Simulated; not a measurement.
# TaO2: further runs on the relaxed cell, part 2 of 2

This session takes TaO2 and sets out to compute bands, density of states and charges and compare with the cell as listed.

DFT PBE, scalar-relativistic, plane waves, PAW. Earlier steps stand in the parts before.

## (5) Variant: hubbard.sites [{species: Ta, l: d, u_eff: 6.0}], hubbard.double_counting fll, occupations.method tetrahedron, width left out

File input.yaml:

```yaml
crystal:
  lattice:
    - [5.007146, 0.0, 0.0]
    - [0.0, 5.007146, 0.0]
    - [0.0, 0.0, 2.876101]
  atoms:
    - { symbol: Ta, position: [0.0, 0.0, 0.5] }
    - { symbol: Ta, position: [0.5, 0.5, 0.0] }
    - { symbol: O, position: [0.714724, 0.285276, 0.5] }
    - { symbol: O, position: [0.285276, 0.714724, 0.5] }
    - { symbol: O, position: [0.214724, 0.214724, 0.0] }
    - { symbol: O, position: [0.785276, 0.785276, 0.0] }
basis:
  ecutwfc: 420
kpoints:
  mp_grid: { grid: [8, 8, 12] }
hamiltonian:
  xc: pbe
  hubbard: { sites: [{ species: Ta, l: d, u_eff: 6.0 }], double_counting: fll }
scf:
  occupations: { method: tetrahedron }
output:
  forces: true
  eigenvalues: true
  stress: true
```

On the command line:

```bash
> dft run input.yaml --threads 1 --pin off --max-ram 2560MiB --backend cpu --events-out ev --progress --plain --runs-dir out
```

The log of the run (excerpt; [...] marks lines left out):

```text
Warning: output.forces, output.stress, relax.cell or npt_langevin: where a Kohn–Sham band that disperses or a degenerate level is filled in part under the method tetrahedron, the forces or the stress that this run publishes need not agree with its energy (scf.occupations.method in the [...]
Warning: RAYON_NUM_THREADS=1 ignored (pool sized by the plan → 1); use --threads N
Ta: projections on atomic orbitals take those of the free atom [Kr 4d10 4f14] 5s2 5p6 5d3 6s2, of charge +0.00 (hamiltonian.pseudopotentials.projection_atoms); the dataset's partial waves leave at most 6.0e-5 of an orbital's norm unspanned inside its sphere
O: projections on atomic orbitals take those of the free atom [He] 2s2 2p4, of charge +0.00 (hamiltonian.pseudopotentials.projection_atoms); the dataset's partial waves leave at most 1.9e-8 of an orbital's norm unspanned inside its sphere
[...]
Pseudopotentials: kind: paw
Pseudopotential: Ta, paw, valence charge 13, recommended cutoff 420 eV (normal), Ta.paw
[...]
SCF converged after 9 iterations
Stability not checked: this state was not tested for a lower state beside it, because cold or Methfessel-Paxton smearing, or corrected tetrahedra, fill the levels in a way that the test cannot read (fill_not_monotonic; see scf.lower_state_search)
Free energy (F): -22127.927886 eV
[...]
E sigma→0 (E₀):  -22127.927886 eV
Entropy (-TS):   -0.000047 eV (-0.008 meV/atom)
Fermi energy:    13.641423 eV
[...]
--- Forces (eV/Å), atoms counted from 1 ---
  atom   1  Ta     0.00000000    -0.00000000     0.00000000
  atom   2  Ta     0.00000000     0.00000000     0.00000000
  atom   3  O      0.09265987    -0.09265987     0.00000000
  atom   4  O     -0.09265987     0.09265987     0.00000000
  atom   5  O      0.09265987     0.09265987     0.00000000
  atom   6  O     -0.09265987    -0.09265987     0.00000000
[...]
--- Stress (GPa, compression-positive) ---
        4.514142       0.000000       0.000000
        0.000000       4.514142       0.000000
        0.000000       0.000000       6.097181
  P = ⅓ Tr σ = 5.0418 GPa (50.418 kbar)
--- Band table (eV; the first three rows and the last of 105) ---
[...]
Occupation matrices written to <dir>
```

It took 20 s on 1 thread of Arm Neoverse V1, shared host; peak memory 0.6 GiB.

```
    run     ending                                              energy change  pressure (GPa)  gap (eV)  force (eV/Å)  cycles  time
 step 4  converged                                                          0            -1.1      0.00          0.08       6  15 s
variant  converged  +1.97 eV/atom (σ→0) (U changed: no physical gain or loss)             5.0      0.00          0.13       9  20 s
```

Changing the Hubbard U and smearing moves the energy by +1.97 eV/atom (σ→0 values), and the pressure goes from -1.1 to 5.0 GPa and the largest force goes from 0.08 to 0.13 eV/Å. The U term adds an energy of its own, so the shift says nothing about which run is better. Cost: 9 SCF cycles against 6.

## (6) The listed cell with its atoms relaxed

File input.yaml:

```yaml
crystal:
  lattice:
    - [5.007146, 0.0, 0.0]
    - [0.0, 5.007146, 0.0]
    - [0.0, 0.0, 2.876101]
  atoms:
    - { symbol: Ta, position: [0.0, 0.0, 0.5] }
    - { symbol: Ta, position: [0.5, 0.5, 0.0] }
    - { symbol: O, position: [0.714724, 0.285276, 0.5] }
    - { symbol: O, position: [0.285276, 0.714724, 0.5] }
    - { symbol: O, position: [0.214724, 0.214724, 0.0] }
    - { symbol: O, position: [0.785276, 0.785276, 0.0] }
basis:
  ecutwfc: 420
kpoints:
  mp_grid: { grid: [8, 8, 12] }
hamiltonian:
  xc: pbe
scf:
  occupations: { method: gaussian, width: 0.1 }
output:
  forces: true
  stress: true
  eigenvalues: true
relax:
  adjacent_minimum: "off"
  f_tol: 0.01
  max_steps: 40
```

On the command line:

```bash
> dft run input.yaml --threads 1 --pin off --max-ram 2560MiB --backend cpu --events-out ev --progress --plain --runs-dir out
```

The log of the run (excerpt; [...] marks lines left out):

```text
Warning: output.stress: scf.convergence.dr2_threshold = 1e-7 eV (the SCF's general default) is looser than the 6e-10 eV advised for a printed stress (1e-10 eV for each atom of the cell: 6). What an SCF threshold leaves in a stress goes as its square root, and in the free energy as the [...]
Warning: RAYON_NUM_THREADS=1 ignored (pool sized by the plan → 1); use --threads N
[...]
Pseudopotentials: kind: paw
Pseudopotential: Ta, paw, valence charge 13, recommended cutoff 420 eV (normal), Ta.paw
Pseudopotential: O, paw, valence charge 6, recommended cutoff 420 eV (normal), O.paw
Functional definition: PBE
[...]
Crystal: 6 atoms, lattice volume = 72.108 Å³
Basis set: ecut = 420 eV, 1413 PW (Γ), exchange–correlation on 72×72×40 points (8 copies of the dense FFT grid, shifted against one another)
Bands: 31, of which v1, the nominal top of the filled ones, is band 25 counted from 1 (24 counted from 0)
Symmetry: 16 space group operations
Space group: P42/mnm (ITA 136), of the structure as read, at distance tolerance 4.2e-5 Å
k-points: 105 of 768
[...]
  atom   1  Ta    -0.00000000    -0.00000000     0.00000000
  atom   2  Ta     0.00000000     0.00000000     0.00000000
  atom   3  O     -0.00007532     0.00007532     0.00000000
  atom   4  O      0.00007532    -0.00007532     0.00000000
  atom   5  O     -0.00007532    -0.00007532     0.00000000
  atom   6  O      0.00007532     0.00007532     0.00000000
[...]
--- Stress (GPa, compression-positive) ---
       -1.230519       0.000000       0.000000
        0.000000      -1.230519       0.000000
        0.000000       0.000000      -0.618375
  P = ⅓ Tr σ = -1.0265 GPa (-10.265 kbar)
--- Band table (eV; the first three rows and the last of 105) ---
[...]
--- Relaxed structure (3 steps of the walk, 3 accepted, 0 SCFs on fresh bases) ---
  F+E_penalty+E_count = -22139.76382931 eV   max|allowed force component| = 7.532e-5 eV/Å
  atoms:
    - { symbol: Ta, position: [7.217698947900344e-21, -1.4435397895800718e-20, 0.5] }
    - { symbol: Ta, position: [0.5, 0.5, 0.0] }
    - { symbol: O, position: [0.7139695700016875, 0.2860304299983125, 0.5] }
    - { symbol: O, position: [0.2860304299983125, 0.7139695700016875, 0.5] }
    - { symbol: O, position: [0.21396957000168745, 0.21396957000168745, 0.0] }
    - { symbol: O, position: [0.7860304299983125, 0.7860304299983125, 0.0] }
```

Run time: 33 s. Hardware: 1 thread of Arm Neoverse V1, shared host; peak memory 0.45 GiB.

Relaxation path:

```csv
step,energy from step 1 (eV/cell),largest force component (eV/Å)
1,0.0000,0.0551
2,-0.0005,0.0323
3,-0.0008,0.0001
```

Step 1 is the start.

## (7) Summary of results

The summary covers parts 1 to 2.

| quantity | value |
| --- | --- |
| gap | none (metal) |
| states at the Fermi level | 2.60 per eV per cell |
| Bader charges | Ta +2.49, O -1.25 e |
| listed cell | 0.3 meV/atom above the relaxed cell, -1.1 GPa, gap none (metal) |
| listed cell, atoms relaxed | 0.2 meV/atom above the relaxed cell, -1.0 GPa, gap none (metal) |
| step 5, run with hubbard.sites [{species: Ta, l: d, u_eff: 6.0}], hubbard.double_counting fll, occupations.method tetrahedron, width left out (against step 4) | +1.97 eV/atom; the pressure goes from -1.1 to 5.0 GPa; the largest force goes from 0.08 to 0.13 eV/Å |

**Reading.** It comes out metallic. Of the projected weight within 0.25 eV of the Fermi level, the largest part is Ta 5d (86 %). Charge transfer between the atoms is strong (Bader charges up to 2.5 e). These runs have no spin-orbit coupling; with Ta it would split and shift bands.
